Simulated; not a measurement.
**Molecular dynamics of Na2P3HO9**

Input file:

```yaml
crystal:
  lattice:
    - [7.259465, 0.0, 0.0]
    - [1.806985, 7.76076, 0.0]
    - [3.593903, 0.357628, 7.178212]
  atoms:
    - { symbol: Na, position: [0.49600652, 0.15463041, 0.69215164] }
    - { symbol: Na, position: [0.48744856, 0.81689629, 0.40382067] }
    - { symbol: Na, position: [0.11004068, 0.20833384, 0.61517652] }
    - { symbol: Na, position: [1.01877161, 0.79752914, 0.30561684] }
    - { symbol: H, position: [0.44981146, 0.77933734, -0.01384526] }
    - { symbol: H, position: [0.54598089, 0.25497523, 1.04094722] }
    - { symbol: P, position: [0.18859053, 0.57360708, 0.60948219] }
    - { symbol: P, position: [0.82284236, 0.41825739, 0.41539267] }
    - { symbol: P, position: [0.19072442, 0.82585133, 0.81559468] }
    - { symbol: P, position: [0.78353055, 0.22166547, 0.17734533] }
    - { symbol: P, position: [0.79463287, 0.76585672, 0.80060268] }
    - { symbol: P, position: [0.18932093, 0.20163898, 0.17377894] }
    - { symbol: O, position: [0.69469333, 0.37168614, 0.30611329] }
    - { symbol: O, position: [0.24180709, 0.64030542, 0.76904613] }
    - { symbol: O, position: [0.91966924, 0.86259803, 0.88464003] }
    - { symbol: O, position: [0.04048039, 0.18725425, 0.08351734] }
    - { symbol: O, position: [0.93021048, 0.58359974, 0.72338514] }
    - { symbol: O, position: [0.0889451, 0.37953274, 0.26488876] }
    - { symbol: O, position: [0.22723665, 0.68039912, 0.42534737] }
    - { symbol: O, position: [0.80373113, 0.30193313, 0.59017058] }
    - { symbol: O, position: [0.75949059, 0.61369285, 0.42364394] }
    - { symbol: O, position: [0.29893199, 0.39841591, 0.60638017] }
    - { symbol: O, position: [0.24594102, 0.81748838, -0.03660974] }
    - { symbol: O, position: [0.71208884, 0.29176368, 1.02449199] }
    - { symbol: O, position: [0.29100273, 0.95131351, 0.66330206] }
    - { symbol: O, position: [0.68684519, 0.06000172, 0.28108265] }
    - { symbol: O, position: [0.59756512, 0.72495388, -0.00546272] }
    - { symbol: O, position: [0.39942738, 0.21969735, 1.0124598] }
    - { symbol: O, position: [0.73728603, 0.88212208, 0.67267617] }
    - { symbol: O, position: [0.22236335, 0.05025644, 0.30023551] }
basis:
  ecutwfc: 420.0
kpoints:
  mp_grid: { grid: [2, 1, 1] }
hamiltonian:
  xc: pbe
scf:
  occupations: { method: fermi_dirac, width: 0.05 }
  lower_state_search: "off"
md:
  timestep: 0.5
  n_steps: 340
  ensemble: nvt_langevin
  temperature: 1170.0
  initial_velocities: maxwell_boltzmann
  seed: 998330
  friction: 0.05
```

Run as:

```bash
$ dft run input.yaml --threads 1 --pin off --max-ram 3072MiB --backend cpu --events-out ev --progress --plain --runs-dir out
```

It goes on from the last frame of an earlier run, with new velocities.

Output, in part (step lines):

```
md step     0: t =     0.00 fs  T =  1131.0 K  F+E_penalty+E_count = -20738.62893137 eV  E_kin = 4.385792 eV  (9 SCF iters)
md step     1: t =     0.50 fs  T =  1081.5 K  F+E_penalty+E_count = -20738.55088504 eV  E_kin = 4.193709 eV  (8 SCF iters)
md step     2: t =     1.00 fs  T =  1018.8 K  F+E_penalty+E_count = -20738.49613390 eV  E_kin = 3.950784 eV  (8 SCF iters)
md step     3: t =     1.50 fs  T =  1051.0 K  F+E_penalty+E_count = -20738.47431798 eV  E_kin = 4.075450 eV  (8 SCF iters)
md step     4: t =     2.00 fs  T =  1094.9 K  F+E_penalty+E_count = -20738.48917080 eV  E_kin = 4.245940 eV  (8 SCF iters)
md step     5: t =     2.50 fs  T =  1111.6 K  F+E_penalty+E_count = -20738.53467293 eV  E_kin = 4.310579 eV  (7 SCF iters)
md step     6: t =     3.00 fs  T =  1104.2 K  F+E_penalty+E_count = -20738.60285832 eV  E_kin = 4.281836 eV  (6 SCF iters)
md step     7: t =     3.50 fs  T =  1112.3 K  F+E_penalty+E_count = -20738.69375676 eV  E_kin = 4.313461 eV  (6 SCF iters)
[... lines left out ...]
md step   340: t =   170.00 fs  T =  1216.3 K  F+E_penalty+E_count = -20737.67465646 eV  E_kin = 4.716439 eV  (8 SCF iters)
```

The steps, from the saved trajectory:

```csv
time (fs),T (K),potential energy less start (eV)
0.0,1131,0.000
5.5,1297,-0.312
11.0,1238,-0.451
16.5,1652,-0.829
22.0,1459,-0.256
27.5,928,1.234
33.0,1168,0.602
38.5,1222,0.035
44.0,1135,-0.087
49.5,1463,-0.595
55.0,1356,-0.392
60.5,908,0.428
66.0,893,0.420
71.5,883,-0.066
77.0,923,-0.072
82.5,1050,0.036
88.0,722,0.936
93.5,895,0.194
99.0,994,0.207
104.5,846,0.489
110.0,964,0.446
115.5,1175,0.078
121.0,1236,0.052
126.5,1014,0.727
132.0,1302,-0.159
137.5,1153,-0.487
143.0,1191,-0.340
148.5,954,0.476
154.0,1117,0.517
159.5,1357,0.190
165.0,1134,0.868
```

The run went to its last step. A run of 0.17 ps of so small a system gives no equilibrium averages. Limits of this set-up: coarse k mesh.

Mean squared displacements from the first frame to the last, about the centre of mass: Na 0.34 Å², H 0.56 Å², P 0.05 Å², O 0.14 Å².

Last frame:

```xyz
30
Lattice="7.2595 0.0000 0.0000 1.8070 7.7608 0.0000 3.5939 0.3576 7.1782" Properties=species:S:1:pos:R:3
Na 6.448 0.841 4.810
Na 6.394 6.742 2.136
Na 3.316 1.930 4.495
Na 10.397 6.687 2.330
H 4.714 5.097 -0.515
H 8.492 2.197 7.463
P 5.009 4.483 4.236
P 8.277 3.493 3.126
P 5.935 6.794 5.836
P 6.794 1.788 1.314
P 10.180 6.054 5.686
P 2.598 1.883 1.256
O 7.136 3.185 2.108
O 6.048 5.219 5.225
O 11.437 7.086 6.083
O 0.874 1.458 0.722
O 10.953 4.716 5.297
O 2.169 3.202 1.890
O 4.652 5.438 3.112
O 8.188 2.296 3.960
O 8.220 4.964 3.502
O 5.253 3.036 3.932
O 2.897 6.228 -0.010
O 9.376 2.707 7.330
O 6.216 7.983 5.040
O 6.188 0.707 2.169
O 5.685 5.173 -0.265
O 6.922 2.352 7.093
O 9.566 6.871 4.663
O 2.813 0.636 2.140
```

Run time: 21 min on 1 thread of Intel(R) Xeon(R) Platinum 8559C (Emerald Rapids), on a shared host, peak memory 0.83 GiB.
